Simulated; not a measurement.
# Nudged elastic band run: Ta$_{7}$O$_{20}$, charge +1

The input (input.yaml):

```yaml
crystal:
  lattice:
    - [5.2252, -4.6991, 0.0]
    - [5.2252, 4.6991, 0.0]
    - [-1.828221, 0.0, 5.560566]
  atoms:
    - { symbol: Ta, position: [0.05032546, 0.19844408, 0.29836961] }
    - { symbol: Ta, position: [0.45947908, 0.44150479, 0.71650316] }
    - { symbol: O, position: [0.0260313, 0.13784431, 0.93811579] }
    - { symbol: O, position: [0.40962827, 0.40228447, 0.04083323] }
    - { symbol: O, position: [0.0753428, 0.43737939, 0.16598661] }
    - { symbol: O, position: [0.13451627, 0.38477382, 0.6359815] }
    - { symbol: O, position: [0.38474113, 0.23981728, 0.40573203] }
    - { symbol: Ta, position: [0.13434324, 0.71366391, 0.32910647] }
    - { symbol: O, position: [-0.01419144, 0.68187222, 0.93166235] }
    - { symbol: O, position: [0.45650024, 0.91554112, 0.04636105] }
    - { symbol: O, position: [0.19132885, 0.95010703, 0.26973852] }
    - { symbol: O, position: [0.15857499, 0.83929262, 0.67341375] }
    - { symbol: O, position: [0.38523697, 0.61167783, 0.4749583] }
    - { symbol: Ta, position: [0.63028802, 0.09719388, 0.34150671] }
    - { symbol: Ta, position: [0.92672928, 0.3868838, 0.82356949] }
    - { symbol: O, position: [0.49243009, 0.0649442, 0.97671987] }
    - { symbol: O, position: [0.6923803, 0.55360231, -0.00883131] }
    - { symbol: O, position: [0.76751287, 0.31778225, 0.25846729] }
    - { symbol: O, position: [0.66591441, 0.22912459, 0.72459114] }
    - { symbol: O, position: [0.91484181, 0.10756135, 0.5250753] }
    - { symbol: Ta, position: [0.62344264, 0.5861113, 0.29710456] }
    - { symbol: Ta, position: [0.90895692, 0.88584253, 0.75123127] }
    - { symbol: O, position: [0.35054784, 0.60671306, 1.03801028] }
    - { symbol: O, position: [0.80728306, 0.97918773, 0.08530473] }
    - { symbol: O, position: [0.62860798, 0.87951236, 0.50133475] }
    - { symbol: O, position: [0.70304945, 0.52115415, 0.61232625] }
    - { symbol: O, position: [0.88977406, 0.69152595, 0.41176781] }
total_charge: 1
basis:
  ecutwfc: 420.0
kpoints:
  mp_grid: { grid: [2, 2, 2] }
hamiltonian:
  xc: pbesol
  pseudopotentials: { kind: paw, paw: { folder: soft_1 } }
scf:
  occupations: { method: gaussian, width: 0.05 }
  lower_state_search: "off"
neb:
  images: 7
  f_tol: 0.03
  initial_path: linear
  max_iterations: 29
  optimiser: lbfgs
  spring: 1.0
  final_atoms:
    - { symbol: Ta, position: [0.08135152, 0.07717355, 0.32815175] }
    - { symbol: Ta, position: [0.35544366, 0.41561618, 0.68415939] }
    - { symbol: O, position: [-0.10660707, 0.06888364, 0.97711123] }
    - { symbol: O, position: [0.38935976, 0.53678932, 0.05876036] }
    - { symbol: O, position: [0.17659374, 0.32903096, 0.31724338] }
    - { symbol: O, position: [0.11992088, 0.39313298, 0.82693556] }
    - { symbol: O, position: [0.31249964, 0.11570967, 0.5832923] }
    - { symbol: Ta, position: [0.1301557, 0.58144417, 0.16546127] }
    - { symbol: O, position: [-0.06647829, 0.69893995, 0.89379415] }
    - { symbol: O, position: [0.48456428, 0.9662857, 0.12054271] }
    - { symbol: O, position: [0.22157107, 0.85251657, 0.20610783] }
    - { symbol: O, position: [0.18019223, 0.89525403, 0.77606611] }
    - { symbol: O, position: [0.30985969, 0.63600955, 0.50920288] }
    - { symbol: Ta, position: [0.44567742, -0.1129617, -0.25251752] }
    - { symbol: Ta, position: [0.82163539, 0.42481286, 0.70507041] }
    - { symbol: O, position: [0.42654192, 0.12389893, 1.04054098] }
    - { symbol: O, position: [0.86327385, 0.44778179, 0.0662036] }
    - { symbol: O, position: [0.62186812, 0.41672567, 0.3881319] }
    - { symbol: O, position: [0.60131142, 0.28548023, 0.73726296] }
    - { symbol: O, position: [0.903081, 0.14269413, 0.54861134] }
    - { symbol: Ta, position: [0.66450604, 0.60150726, 0.2250319] }
    - { symbol: Ta, position: [0.91536723, 0.85978206, 0.65864549] }
    - { symbol: O, position: [0.585651, 0.64154731, 0.84768657] }
    - { symbol: O, position: [0.71009857, 1.05204438, 0.00699946] }
    - { symbol: O, position: [0.92716486, 0.81797227, 0.30954748] }
    - { symbol: O, position: [0.61964379, 0.83075703, 0.50712938] }
    - { symbol: O, position: [0.91515247, 0.57457141, 0.49522803] }
  order_check: true
```

Launched with:

```bash
$ dft run input.yaml --threads 2 --pin off --max-ram 5120MiB --backend cpu --events-out ev --progress --plain --runs-dir out
```

Output, in part (warnings, iteration lines):

```
NEB end point (image 0): max|allowed force component| = 2.805e-2 eV/Å (the criterion of neb.relax_end_points is 1.000e-2)
NEB end point (image 8): max|allowed force component| = 1.380e-2 eV/Å (the criterion of neb.relax_end_points is 1.000e-2)
NEB iter   1: max|band force component| = 1.186e3 eV/Å  barrier→ = 382.5246 eV  barrier← = 381.8507 eV  Δτ_max = 0.2000 Å  (144 SCF iters)
NEB iter   2: max|band force component| = 2.507e2 eV/Å  barrier→ = 116.4263 eV  barrier← = 115.7524 eV  Δτ_max = 0.0805 Å  (103 SCF iters)
NEB iter   3: max|band force component| = 1.283e2 eV/Å  barrier→ = 80.8399 eV  barrier← = 80.1661 eV  Δτ_max = 0.0967 Å  (109 SCF iters)
NEB iter   4: max|band force component| = 6.554e1 eV/Å  barrier→ = 57.1777 eV  barrier← = 56.5038 eV  Δτ_max = 0.1244 Å  (121 SCF iters)
NEB iter   5: max|band force component| = 3.229e1 eV/Å  barrier→ = 39.7917 eV  barrier← = 39.1179 eV  Δτ_max = 0.1603 Å  (118 SCF iters)
NEB iter   6: max|band force component| = 1.373e1 eV/Å  barrier→ = 27.1945 eV  barrier← = 26.5206 eV  Δτ_max = 0.1673 Å  (115 SCF iters)
NEB iter   7: max|band force component| = 5.904e0 eV/Å  barrier→ = 19.9811 eV  barrier← = 19.3073 eV  Δτ_max = 0.1650 Å  (117 SCF iters)
NEB iter   8: max|band force component| = 4.482e0 eV/Å  barrier→ = 15.2319 eV  barrier← = 14.5581 eV  Δτ_max = 0.2000 Å  (106 SCF iters)
[... lines left out ...]
Error: NEB band did not converge after 29 iterations: max|band force component| = 8.08e-1 eV/Å (threshold 3.0e-2); raise `neb.max_iterations` in a new run, which can start from the last band evaluated (`neb.initial_path`, with `crystal.atoms` and `neb.final_atoms` set to its first and last images), …
```

The run ended unconverged. The band didn't meet its force threshold, so its energies are provisional: the largest band force was still 0.81 eV/Å, and over the last iterations the top moved between 6.87 and 6.88 eV. Neighbouring images lie up to 1.9 Å apart, so the band is torn or far too coarse. Limits of this set-up: coarse k mesh, PAW files made for another functional, no spin, though dangling bonds at a vacancy may carry it, a small cell, in which the defect meets its images, charged cell in a uniform background, uncorrected.

Final band (atoms are numbered from 1 in the order of the input):

| image | path coordinate (Å) | energy (eV) | Ta1–O6 (Å) | Ta1–O18 (Å) | Ta1–Ta21 (Å) |
| --- | --- | --- | --- | --- | --- |
| 0 | 0.00 | 0.00 | 2.09 | 2.06 | 3.83 |
| 1 | 1.25 | 0.62 | 2.04 | 2.30 | 3.97 |
| 2 | 2.69 | 3.53 | 2.08 | 2.71 | 4.17 |
| 3 | 4.34 | 5.37 | 2.05 | 2.91 | 4.31 |
| 4 | 6.26 | 6.88 | 2.06 | 2.85 | 4.26 |
| 5 | 8.00 | 6.45 | 2.08 | 2.97 | 4.41 |
| 6 | 9.74 | 3.81 | 2.11 | 3.14 | 4.52 |
| 7 | 11.26 | 2.29 | 2.78 | 3.47 | 4.53 |
| 8 | 12.41 | 0.67 | 3.21 | 3.84 | 4.52 |

Time of the run: 31 min on 2 threads of Intel(R) Xeon(R) Platinum 8223CL CPU @ 3.00GHz (Skylake/Cascade Lake), on a shared host, peak memory 1.7 GiB.
